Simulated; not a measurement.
# TaO3: tests of the settings, part 2 of 4

This session on TaO3 sets out to relax the cell with several choices of k mesh.

DFT PBEsol, scalar-relativistic, plane waves, PAW. The steps go on from the part before.

### 4 Relaxing with k mesh 2×2×2

input.yaml reads:

```yaml
crystal:
  lattice:
    - [3.96034437, 0.0, 0.0]
    - [0.0, 3.96034437, 0.0]
    - [0.0, 0.0, 3.96034437]
  atoms:
    - { symbol: Ta, position: [0.5, 0.5, 0.5] }
    - { symbol: O, position: [0.0, 0.5, 0.5], spin: 0.35 }
    - { symbol: O, position: [0.5, 0.5, 0.0], spin: 0.35 }
    - { symbol: O, position: [0.5, 0.0, 0.5], spin: 0.35 }
basis:
  ecutwfc: 420
kpoints:
  mp_grid: { grid: [2, 2, 2] }
hamiltonian:
  xc: pbesol
scf:
  occupations: { method: gaussian, width: 0.1 }
output:
  forces: true
  stress: true
  eigenvalues: true
  populations: true
magnetization:
  spin_polarized: true
relax:
  adjacent_minimum: "off"
  f_tol: 0.01
  max_steps: 60
  cell: { stress_tol: 0.05 }
```

On the command line:

```bash
dft run input.yaml --threads 1 --pin off --max-ram 2560MiB --backend cpu --events-out ev --progress --plain --runs-dir out
```

Output:

```text
Warning: RAYON_NUM_THREADS=1 ignored (pool sized by the plan → 1); use --threads N
Engine: dft, x86_64-unknown-linux-gnu
Pseudopotentials: kind: paw
Pseudopotential: Ta, paw, valence charge 13, recommended cutoff 420 eV (normal), Ta.paw
Pseudopotential: O, paw, valence charge 6, recommended cutoff 420 eV (normal), O.paw
Functional definition: PBEsol
  exchange = pbesol_x
  correlation = pbesol_c
Crystal: 4 atoms, lattice volume = 62.115 Å³
Basis set: ecut = 420 eV, 1213 PW (Γ), exchange–correlation on 54×54×54 points (8 copies of the dense FFT grid, shifted against one another)
Bands: 21, of which v1, the nominal top of the filled ones, is band 16 counted from 1 (15 counted from 0)
Symmetry: 48 space group operations
Space group: Pm-3m (ITA 221), of the structure as read, at distance tolerance 4.0e-5 Å
Magnetic group: BNS 221.92 (UNI 1594), of the structure as read, at distance tolerance 4.0e-5 Å
k-points: 4 of 8
Non-local potential: Ta, projectors of the file, l = 0: 3, l = 1: 2, l = 2: 2, l = 3: 1
Non-local potential: O, projectors of the file, l = 0: 2, l = 1: 2, l = 2: 1
PAW form: soft (Blöchl's): semilocal exchange-correlation on the pseudo side does not see the compensation charge
PAW frozen core: Ta, regenerated for the run's functional, and the local potential with it (the file was generated under x = pbe(κ = 0.804, μ = 0.2195149727645171), c = pbe(β = 0.06672455060314922))
PAW frozen core: O, regenerated for the run's functional, and the local potential with it (the file was generated under x = pbe(κ = 0.804, μ = 0.2195149727645171), c = pbe(β = 0.06672455060314922))
PAW one-centre angular grid: Ta, 590 points (default); XC on 64 Gauss nodes
PAW one-centre angular grid: O, 110 points (default); XC on 64 Gauss nodes
Initial density: superposition of atomic densities (chi_scale 0.1, normalization cell, long waves kept (reshape's long-wave potential 0.00 eV rms))
Starting moments: Σ|m| = 1.05 μB on 3 of 4 sites
Initial wavefunctions: pseudopotential atomic-orbital guess
Functional: x = pbesol(κ = 0.804, μ = 0.12345679012345678), c = pbesol(β = 0.046)
SCF iter   1: F=—  HF=-11484.080588 eV  |F-HF|=—  |Δ(HF+E_count)|=         —  Δρ=3.66e-2 (↑2.98e-2 ↓3.66e-2)  dr2=1.86e0  dr2_m=5.39e-2  M=0.499 μB ∫|m|=0.665 μB  β_m=0.30  ethr=3.10e-3  ⟨swp⟩=5.8  Hψ=771  notcnv=0
Mixer restart at iter 1: flushing history
preconditioner: auto → Resta (q_TF=auto, 2.430 Å⁻¹)  ε∞=5.0  [insulator: Δε(μ)=0.175 eV  Ē_g=11.262 eV  σ=0.100 eV  W_gap=0.61  n_scr=18 (ndim 8)  ℏωp=22.6 eV  f_vac=0.131  D(μ)=4.15/eV (n_scr^D=32)  ε∞_Penn≈5.0]
spin=Collinear: Resta preconditioning applied to the charge; magnetization (m = ρ↑ − ρ↓) channel mixes plain (no charge-response kernel on spin).
SCF iter   2: F=—  HF=-11485.913385 eV  |F-HF|=—  |Δ(HF+E_count)|=    1.83e0  Δρ=2.55e-2 (↑1.79e-2 ↓2.55e-2)  dr2=7.30e-1  dr2_m=2.76e-2  M=0.500 μB ∫|m|=0.660 μB  β_m=0.51  ethr=3.10e-3  ⟨swp⟩=2.0  Hψ=256  notcnv=0  defer=2
SCF iter   3: F=—  HF=-11489.260854 eV  |F-HF|=—  |Δ(HF+E_count)|=    3.35e0  Δρ=9.38e-3 (↑7.80e-3 ↓9.38e-3)  dr2=1.36e-1  dr2_m=2.90e-3  M=0.500 μB ∫|m|=0.638 μB  β_m=0.68  ethr=2.36e-3  ⟨swp⟩=2.2  Hψ=282  notcnv=0  defer=4
SCF iter   4: F=—  HF=-11489.628701 eV  |F-HF|=—  |Δ(HF+E_count)|=         —  Δρ=3.10e-3 (↑2.92e-3 ↓3.10e-3)  dr2=2.22e-2  dr2_m=1.48e-4  M=0.500 μB ∫|m|=0.624 μB  β_m=0.68  ethr=4.37e-4  ⟨swp⟩=2.5  Hψ=320  notcnv=0  defer=5
Mixer restart at iter 4: flushing history
SCF iter   5: F=—  HF=-11489.636218 eV  |F-HF|=—  |Δ(HF+E_count)|=   7.52e-3  Δρ=1.76e-3 (↑1.76e-3 ↓1.59e-3)  dr2=4.59e-3  dr2_m=2.51e-5  M=0.500 μB ∫|m|=0.623 μB  β_m=0.84  ethr=7.16e-5  ⟨swp⟩=2.4  Hψ=243  notcnv=0  defer=5
SCF iter   6: F=—  HF=-11489.640577 eV  |F-HF|=—  |Δ(HF+E_count)|=   4.36e-3  Δρ=6.32e-4 (↑5.82e-4 ↓6.32e-4)  dr2=1.24e-3  dr2_m=5.12e-7  M=0.500 μB ∫|m|=0.622 μB  β_m=0.80  ethr=1.48e-5  ⟨swp⟩=2.0  Hψ=238  notcnv=0  defer=5
SCF iter   7: F=—  HF=-11489.641753 eV  |F-HF|=—  |Δ(HF+E_count)|=   1.18e-3  Δρ=1.76e-4 (↑1.76e-4 ↓1.74e-4)  dr2=1.90e-4  dr2_m=6.36e-8  M=0.500 μB ∫|m|=0.621 μB  β_m=0.90  ethr=4.01e-6  ⟨swp⟩=2.0  Hψ=267  notcnv=0  defer=6
SCF iter   8: F=—  HF=-11489.642422 eV  |F-HF|=—  |Δ(HF+E_count)|=   6.70e-4  Δρ=6.66e-5 (↑6.66e-5 ↓6.14e-5)  dr2=1.07e-5  dr2_m=1.21e-8  M=0.500 μB ∫|m|=0.621 μB  β_m=0.95  ethr=6.14e-7  ⟨swp⟩=2.0  Hψ=256  notcnv=0  defer=6
SCF iter   9: F=—  HF=-11489.641279 eV  |F-HF|=—  |Δ(HF+E_count)|=   1.14e-3  Δρ=1.77e-5 (↑1.77e-5 ↓1.72e-5)  dr2=2.61e-7  dr2_m=1.50e-9  M=0.500 μB ∫|m|=0.621 μB  β_m=0.97  ethr=3.46e-8  ⟨swp⟩=2.1  Hψ=284  notcnv=0  defer=6
SCF iter  10: F=—  HF=-11489.641280 eV  |F-HF|=—  |Δ(HF+E_count)|=   1.36e-6  Δρ=2.81e-6 (↑2.81e-6 ↓2.76e-6)  dr2=5.06e-9  dr2_m=3.57e-11  M=0.500 μB ∫|m|=0.621 μB  β_m=0.93  ethr=8.42e-10  ⟨swp⟩=2.1  Hψ=227  notcnv=0  defer=6
SCF iter  11: F=-11489.641280 eV  HF=-11489.641280 eV  |F-HF|=3.10e-9  |Δ(HF+E_count)|=   3.09e-8  Δρ=9.64e-7 (↑9.64e-7 ↓9.38e-7)  dr2=6.40e-10  dr2_m=3.04e-12  M=0.500 μB ∫|m|=0.621 μB  ethr=1.63e-11  ⟨swp⟩=5.9  Hψ=616  notcnv=0
SCF 1 converged in 11 iterations: F = -11489.641280 eV  dr2 = 6.40e-10
relax step   1: F+E_penalty+E_count = -11489.64128040 eV  Δ(F+E_penalty+E_count) = +0.000e0 eV  max|allowed force component| = 6.126e-27 eV/Å  Δτ_max = 0.0000 Å  P = -4.461 GPa  Ω = 62.115 Å³  (11 SCF iters, dr2 threshold 1.00e-7 eV, accepted)
Crystal: 4 atoms, lattice volume = 60.467 Å³
Initial density: handed on by an earlier stage of this run
Starting moments: Σ|m| = 1.05 μB on 3 of 4 sites; this step starts from the density that it was given
Initial wavefunctions: those handed on with the density
iter 1 solved again at ethr=2.73e-5 eV; its pass at ethr=3.10e-3 eV (dr2=8.46e-3 eV) is discarded
SCF iter   1: F=—  HF=-11489.665207 eV  |F-HF|=—  |Δ(HF+E_count)|=         —  Δρ=2.01e-3 (↑1.83e-3 ↓2.01e-3)  dr2=8.69e-3  dr2_m=2.35e-5  M=0.500 μB ∫|m|=0.617 μB  β_m=0.65  ethr=2.73e-5  ⟨swp⟩=1.5  Hψ=878  notcnv=0
preconditioner: auto → Resta (q_TF=auto, 2.441 Å⁻¹)  ε∞=4.5  [insulator: Δε(μ)=0.384 eV  Ē_g=12.221 eV  σ=0.100 eV  W_gap=0.64  n_scr=18 (ndim 8)  ℏωp=22.9 eV  f_vac=0.194  D(μ)=3.85/eV (n_scr^D=32)  ε∞_Penn≈4.5]
spin=Collinear: Resta preconditioning applied to the charge; magnetization (m = ρ↑ − ρ↓) channel mixes plain (no charge-response kernel on spin).
SCF iter   2: F=—  HF=-11489.666254 eV  |F-HF|=—  |Δ(HF+E_count)|=   1.05e-3  Δρ=6.15e-4 (↑5.24e-4 ↓6.15e-4)  dr2=1.07e-3  dr2_m=3.51e-6  M=0.500 μB ∫|m|=0.617 μB  β_m=0.61  ethr=2.73e-5  ⟨swp⟩=3.0  Hψ=315  notcnv=0
SCF iter   3: F=—  HF=-11489.666587 eV  |F-HF|=—  |Δ(HF+E_count)|=   3.33e-4  Δρ=2.06e-4 (↑1.96e-4 ↓2.06e-4)  dr2=1.34e-4  dr2_m=1.26e-7  M=0.500 μB ∫|m|=0.617 μB  β_m=0.80  ethr=3.45e-6  ⟨swp⟩=3.0  Hψ=295  notcnv=0
SCF iter   4: F=—  HF=-11489.666664 eV  |F-HF|=—  |Δ(HF+E_count)|=   7.71e-5  Δρ=1.12e-4 (↑1.12e-4 ↓1.11e-4)  dr2=2.29e-5  dr2_m=8.27e-9  M=0.500 μB ∫|m|=0.617 μB  β_m=0.73  ethr=4.33e-7  ⟨swp⟩=2.0  Hψ=254  notcnv=0
SCF iter   5: F=—  HF=-11489.666692 eV  |F-HF|=—  |Δ(HF+E_count)|=   2.77e-5  Δρ=2.91e-5 (↑2.75e-5 ↓2.91e-5)  dr2=3.02e-6  dr2_m=3.72e-9  M=0.500 μB ∫|m|=0.617 μB  β_m=0.87  ethr=7.40e-8  ⟨swp⟩=2.1  Hψ=246  notcnv=0
SCF iter   6: F=—  HF=-11489.666703 eV  |F-HF|=—  |Δ(HF+E_count)|=   1.16e-5  Δρ=7.22e-6 (↑6.70e-6 ↓7.22e-6)  dr2=1.07e-7  dr2_m=1.73e-10  M=0.500 μB ∫|m|=0.616 μB  β_m=0.93  ethr=9.75e-9  ⟨swp⟩=2.0  Hψ=232  notcnv=0
SCF iter   7: F=-11489.666704 eV  HF=-11489.666704 eV  |F-HF|=1.73e-8  |Δ(HF+E_count)|=   7.82e-7  Δρ=2.41e-6 (↑2.13e-6 ↓2.41e-6)  dr2=1.52e-8  dr2_m=1.75e-11  M=0.500 μB ∫|m|=0.616 μB  ethr=3.46e-10  ⟨swp⟩=2.6  Hψ=574  notcnv=0
SCF 2 converged in 7 iterations: F = -11489.666704 eV  dr2 = 1.52e-8
relax step   2: F+E_penalty+E_count = -11489.66670408 eV  Δ(F+E_penalty+E_count) = -2.542e-2 eV  max|allowed force component| = 1.532e-29 eV/Å  Δτ_max = 0.0000 Å  P = +0.810 GPa  Ω = 60.467 Å³  energy of the carried Pulay correction = +6.019e-3 eV  (7 SCF iters, dr2 threshold 4.00e-7 eV, accepted)
Crystal: 4 atoms, lattice volume = 60.715 Å³
iter 1 solved again at ethr=8.53e-7 eV; its pass at ethr=3.10e-3 eV (dr2=2.64e-4 eV) is discarded
SCF iter   1: F=—  HF=-11489.666359 eV  |F-HF|=—  |Δ(HF+E_count)|=         —  Δρ=3.12e-4 (↑2.83e-4 ↓3.12e-4)  dr2=2.12e-4  dr2_m=5.46e-7  M=0.500 μB ∫|m|=0.617 μB  β_m=0.65  ethr=8.53e-7  ⟨swp⟩=2.0  Hψ=852  notcnv=0
preconditioner: auto → Resta (q_TF=auto, 2.439 Å⁻¹)  ε∞=4.5  [insulator: Δε(μ)=0.381 eV  Ē_g=12.229 eV  σ=0.100 eV  W_gap=0.64  n_scr=18 (ndim 8)  ℏωp=22.9 eV  f_vac=0.201  D(μ)=3.85/eV (n_scr^D=32)  ε∞_Penn≈4.5]
spin=Collinear: Resta preconditioning applied to the charge; magnetization (m = ρ↑ − ρ↓) channel mixes plain (no charge-response kernel on spin).
SCF iter   2: F=—  HF=-11489.666381 eV  |F-HF|=—  |Δ(HF+E_count)|=   2.20e-5  Δρ=9.54e-5 (↑8.16e-5 ↓9.54e-5)  dr2=2.65e-5  dr2_m=8.05e-8  M=0.500 μB ∫|m|=0.617 μB  β_m=0.61  ethr=6.83e-7  ⟨swp⟩=3.0  Hψ=316  notcnv=0
SCF iter   3: F=—  HF=-11489.666388 eV  |F-HF|=—  |Δ(HF+E_count)|=   7.36e-6  Δρ=3.17e-5 (↑3.02e-5 ↓3.17e-5)  dr2=3.24e-6  dr2_m=2.68e-9  M=0.500 μB ∫|m|=0.617 μB  β_m=0.80  ethr=8.56e-8  ⟨swp⟩=3.0  Hψ=307  notcnv=0
SCF iter   4: F=—  HF=-11489.666390 eV  |F-HF|=—  |Δ(HF+E_count)|=   1.65e-6  Δρ=1.78e-5 (↑1.78e-5 ↓1.77e-5)  dr2=5.85e-7  dr2_m=1.96e-10  M=0.500 μB ∫|m|=0.617 μB  β_m=0.73  ethr=1.04e-8  ⟨swp⟩=2.0  Hψ=254  notcnv=0
SCF iter   5: F=—  HF=-11489.666390 eV  |F-HF|=—  |Δ(HF+E_count)|=   6.22e-7  Δρ=4.63e-6 (↑4.34e-6 ↓4.63e-6)  dr2=7.48e-8  dr2_m=9.64e-11  M=0.500 μB ∫|m|=0.617 μB  β_m=0.86  ethr=1.89e-9  ⟨swp⟩=2.1  Hψ=244  notcnv=0
SCF iter   6: F=-11489.666391 eV  HF=-11489.666391 eV  |F-HF|=1.47e-8  |Δ(HF+E_count)|=   2.63e-7  Δρ=1.20e-6 (↑1.06e-6 ↓1.20e-6)  dr2=2.62e-9  dr2_m=7.32e-12  M=0.500 μB ∫|m|=0.617 μB  ethr=2.41e-10  ⟨swp⟩=2.5  Hψ=558  notcnv=0
SCF 3 converged in 6 iterations: F = -11489.666391 eV  dr2 = 2.62e-9
relax step   3: F+E_penalty+E_count = -11489.66639056 eV  Δ(F+E_penalty+E_count) = +3.135e-4 eV  max|allowed force component| = 1.854e-29 eV/Å  Δτ_max = 0.0000 Å  P = -0.029 GPa  Ω = 60.715 Å³  energy of the carried Pulay correction = +5.105e-3 eV  (6 SCF iters, dr2 threshold 4.00e-7 eV, accepted)
[... 12 lines left out ...]
relax step   4: F+E_penalty+E_count = -11489.65884697 eV  Δ(F+E_penalty+E_count) = +7.544e-3 eV  max|allowed force component| = 4.925e-27 eV/Å  Δτ_max = 0.0000 Å  P = -0.193 GPa  Ω = 60.715 Å³  stress off target by 1.93e-1 GPa  SCF on the basis re-selected at this cell (its energy is not comparable with the rows above)  (7 SCF iters)
[... 10 lines left out ...]
relax step   5: F+E_penalty+E_count = -11489.65911288 eV  Δ(F+E_penalty+E_count) = -2.659e-4 eV  max|allowed force component| = 6.903e-30 eV/Å  Δτ_max = 0.0000 Å  P = -0.003 GPa  Ω = 60.657 Å³  energy of the carried Pulay correction = +2.309e-4 eV  (4 SCF iters, dr2 threshold 9.33e-8 eV, accepted)
iter 1 solved again at ethr=9.09e-9 eV; its pass at ethr=3.10e-3 eV (dr2=2.82e-6 eV) is discarded
SCF iter   1: F=—  HF=-11489.659113 eV  |F-HF|=—  |Δ(HF+E_count)|=         —  Δρ=4.20e-6 (↑4.20e-6 ↓4.16e-6)  dr2=3.18e-8  dr2_m=9.70e-12  M=0.500 μB ∫|m|=0.617 μB  β_m=0.65  ethr=9.09e-9  ⟨swp⟩=3.6  Hψ=1345  notcnv=0
preconditioner: auto → Resta (q_TF=auto, 2.440 Å⁻¹)  ε∞=4.5  [insulator: Δε(μ)=0.382 eV  Ē_g=12.231 eV  σ=0.100 eV  W_gap=0.64  n_scr=18 (ndim 8)  ℏωp=22.9 eV  f_vac=0.201  D(μ)=3.85/eV (n_scr^D=32)  ε∞_Penn≈4.5]
spin=Collinear: Resta preconditioning applied to the charge; magnetization (m = ρ↑ − ρ↓) channel mixes plain (no charge-response kernel on spin).
SCF iter   2: F=—  HF=-11489.659113 eV  |F-HF|=—  |Δ(HF+E_count)|=   3.32e-8  Δρ=1.09e-6 (↑1.09e-6 ↓1.08e-6)  dr2=6.35e-9  dr2_m=1.02e-12  M=0.500 μB ∫|m|=0.617 μB  β_m=0.50  ethr=1.03e-10  ⟨swp⟩=2.0  Hψ=250  notcnv=0
SCF iter   3: F=—  HF=-11489.659113 eV  |F-HF|=—  |Δ(HF+E_count)|=   6.23e-9  Δρ=7.28e-7 (↑7.22e-7 ↓7.28e-7)  dr2=3.40e-9  dr2_m=2.99e-13  M=0.500 μB ∫|m|=0.617 μB  β_m=0.75  ethr=2.05e-11  ⟨swp⟩=1.5  Hψ=172  notcnv=0
SCF iter   4: F=—  HF=-11489.659113 eV  |F-HF|=—  |Δ(HF+E_count)|=   1.01e-8  Δρ=1.64e-7 (↑1.32e-7 ↓1.64e-7)  dr2=4.98e-11  dr2_m=2.13e-13  M=0.500 μB ∫|m|=0.617 μB  β_m=0.79  ethr=1.10e-11  ⟨swp⟩=2.1  Hψ=249  notcnv=0
SCF iter   5: F=—  HF=-11489.659113 eV  |F-HF|=—  |Δ(HF+E_count)|=  1.26e-10  Δρ=4.12e-8 (↑3.73e-8 ↓4.12e-8)  dr2=4.11e-12  dr2_m=1.17e-14  M=0.500 μB ∫|m|=0.617 μB  β_m=0.90  ethr=1.00e-12  ⟨swp⟩=1.9  Hψ=187  notcnv=0
SCF iter   6: F=-11489.659113 eV  HF=-11489.659113 eV  |F-HF|=3.64e-12  |Δ(HF+E_count)|=  1.64e-11  Δρ=7.30e-9 (↑6.98e-9 ↓7.30e-9)  dr2=1.22e-13  dr2_m=2.87e-16  M=0.500 μB ∫|m|=0.617 μB  ethr=1.00e-12  ⟨swp⟩=2.6  Hψ=481  notcnv=0
SCF 6 converged in 6 iterations: F = -11489.659113 eV  dr2 = 1.22e-13
relax step   6: F+E_penalty+E_count = -11489.65911291 eV  Δ(F+E_penalty+E_count) = -2.900e-8 eV  max|allowed force component| = 1.529e-25 eV/Å  Δτ_max = 0.0000 Å  P = -0.005 GPa  Ω = 60.657 Å³  stress off target by 5.29e-3 GPa  SCF on the basis re-selected at this cell (its energy is not comparable with the rows above)  (6 SCF iters)
basis re-selected at this cell: Δ(F+E_penalty+E_count) = -2.900e-8 eV, ΔP = -0.003 GPa vs the last step (what re-selecting the basis moved, of the pressure what is left beyond the Pulay correction that the steps carried, after the strain that the cell walked since its last selection, with what the two solves' SCF thresholds leave and, on support functions, any second-order correction that the steps lacked; it is no measure of the basis error at this ecutwfc). This SCF's stress stands 5.29e-3 GPa from its target on what of the cell is left free (relax.cell.stress_tol is 5.00e-2 GPa) and its largest allowed force component is 1.53e-25 eV/Å (relax.f_tol is 1.00e-2 eV/Å): within both
SCF converged after 6 iterations
Magnetization: 0.5000 μB (15.7500 up, 15.2500 down)
Absolute magnetization: 0.6170 μB (∫|ρ↑−ρ↓|, with the PAW one-centre terms)
Spin contamination: 0.0017 ħ² per cell (⟨S²⟩ above its minimum at these occupations)
Per-site moments (μB) at R_I (Å): [(-0.020199483325835203, 0.810379524061479), (0.16784771137981191, 0.810379524061479), (0.16784771137981191, 0.810379524061479), (0.16784771137981186, 0.810379524061479)]
Free energy (F): -11489.659113 eV
Harris-Foulkes:  -11489.659113 eV  (|F-HF|=3.64e-12)
Internal energy: -11489.639869 eV  (E = F + TS)
E sigma→0 (E₀):  -11489.649491 eV
Entropy (-TS):   -0.019244 eV (-4.811 meV/atom)
Fermi energy:    4.371945 eV
--- Per-component energies (eV) ---
  E_band       = -345.500009
  E_kinetic    = 881.118324
  E_local      = -2551.027144  (includes V_loc(G=0)·N_el)
  E_nonlocal   = 161.912598
  E_hartree    = 930.909269
  E_xc         = -430.571146
  E_vxc        = -477.514802  (∫ρ·V_xc dr)
  E_paw        = -8729.310361  (= ΣΔE_a)
  E_vpaw       = -221.814752  (= ΣTr[D̂ρ^β])
  E_aug_tail   = 0.007219  (compensation charges beyond the density's cutoff)
  E_ewald      = -1752.998137
  E_core_change = 0.319510  (= ΣΔE_core)
  E_smearing   = -0.019244  (= −TS)
  E_closure    = -0.000000  (closes the sum)
  Σ components = -11489.659113   (vs F -11489.659113, Δ=0.00e0)
--- Forces (eV/Å), atoms counted from 1 ---
  atom   1  Ta     0.00000000     0.00000000    -0.00000000
  atom   2  O      0.00000000     0.00000000    -0.00000000
  atom   3  O     -0.00000000     0.00000000    -0.00000000
  atom   4  O      0.00000000    -0.00000000     0.00000000
  max |Σ_I F_I| component: 1.81e-25 eV/Å
--- Stress (GPa, compression-positive) ---
       -0.005289       0.000000       0.000000
        0.000000      -0.005289      -0.000000
        0.000000      -0.000000      -0.005289
  P = ⅓ Tr σ = -0.0053 GPa (-0.053 kbar)
--- Band table (eV; the first three rows and the last of 8) ---
  k-point 0 ↑: bands = ["-63.1192", "-29.6544", "-29.6544", "-29.6544", "-13.2808", "-12.5880", "-12.5880", "1.8919", "1.8919", "1.8919", "3.3593", "3.3593", "3.3593", "3.6483", "3.6483", "3.6483", "6.9352", "6.9352", "6.9352", "11.0384", "11.5627"]
  k-point 1 ↑: bands = ["-63.1187", "-29.7592", "-29.6501", "-29.6501", "-13.0317", "-12.5710", "-11.5122", "-1.2610", "1.6898", "1.6898", "2.2743", "2.3012", "2.3012", "3.1178", "3.5740", "3.5740", "6.9999", "9.6510", "9.6510", "11.5882", "13.3357"]
  k-point 2 ↑: bands = ["-63.1183", "-29.7546", "-29.7546", "-29.6460", "-12.7846", "-11.4859", "-11.4859", "-1.2836", "-1.1959", "-0.1049", "1.7378", "1.7378", "2.7386", "2.7386", "2.8059", "4.3369", "9.6907", "9.6907", "11.1527", "12.7003", "15.0787"]
  k-point 3 ↓: bands = ["-63.1379", "-29.7734", "-29.7734", "-29.7734", "-11.1692", "-11.1692", "-11.1692", "-1.1863", "-1.1863", "-1.0260", "0.1852", "0.1852", "0.1852", "4.7372", "4.7372", "4.7372", "11.2639", "11.2639", "11.2639", "13.7328", "17.7493"]
--- Relaxed structure (4 steps of the walk, 4 accepted, 2 SCFs on fresh bases) ---
  F+E_penalty+E_count = -11489.65911291 eV   max|allowed force component| = 1.529e-25 eV/Å   (the final SCF, on the basis selected at the relaxed cell)
  cell:  # Å, volume = 60.6574 Å³
    - [3.929112843934443, 1.2438297558995614e-34, 1.3240768367662246e-34]
    - [1.2438297558995614e-34, 3.929112843934443, 0.0]
    - [1.3240768367662246e-34, 0.0, 3.929112843934443]
  atoms:
    - { symbol: Ta, position: [0.5, 0.5, 0.5] }
    - { symbol: O, position: [-7.123588680275501e-38, 0.5, 0.5] }
    - { symbol: O, position: [0.5, 0.5, -6.925711225663542e-39] }
    - { symbol: O, position: [0.5, 9.893879834966932e-40, 0.5] }
--- Löwdin populations: 4 sites ---
  site symbol       q [e]    m [muB]
     0     Ta     11.1260    -0.0632
     1      O      6.5806     0.1898
     2      O      6.5806     0.1898
     3      O      6.5806     0.1898
  spilling = 0.004261 (of n_electrons = 31.000000)
```

Run time: 13 s. Hardware: 1 thread of Intel Xeon at 2.50GHz (Skylake/Cascade Lake), shared host; peak memory 0.33 GiB.

Relaxation path:

```
step  energy from step 1 (eV/cell)  largest force component (eV/Å)  pressure (GPa)  volume (Å³)
   1                        0.0000                          0.0000           -4.46        62.12
   2                       -0.0254                          0.0000            0.81        60.47
   3                       -0.0251                          0.0000           -0.03        60.71
   4                       -0.0176                          0.0000           -0.19        60.71
   5                       -0.0178                          0.0000            0.00        60.66
   6                       -0.0178                          0.0000           -0.01        60.66
```

Step 1 is the start. Steps 4, 6 each repeat the geometry before them on a plane-wave basis chosen anew, so the energy can jump there without any move.

|  | before | after | change |
| --- | --- | --- | --- |
| a (Å) | 3.960 | 3.929 | -0.8 % |
| b (Å) | 3.960 | 3.929 | -0.8 % |
| c (Å) | 3.960 | 3.929 | -0.8 % |
| volume (Å³/atom) | 15.53 | 15.16 | -2.3 % |
| shortest distance (Å) | 1.980 | 1.965 | -0.8 % |
| space group (0.01 Å) | Pm-3m | Pm-3m | same |

The run keeps the 48 symmetry operations of the start, so it could not have lowered the symmetry.

Read-out: -2872.4124 eV/atom at zero smearing, volume 15.16 Å³/atom and no gap on the mesh. Site moments in spheres: O +0.17 (×3) μB; cell moment 0.50 μB.

(Continued in part 3 of 4.)
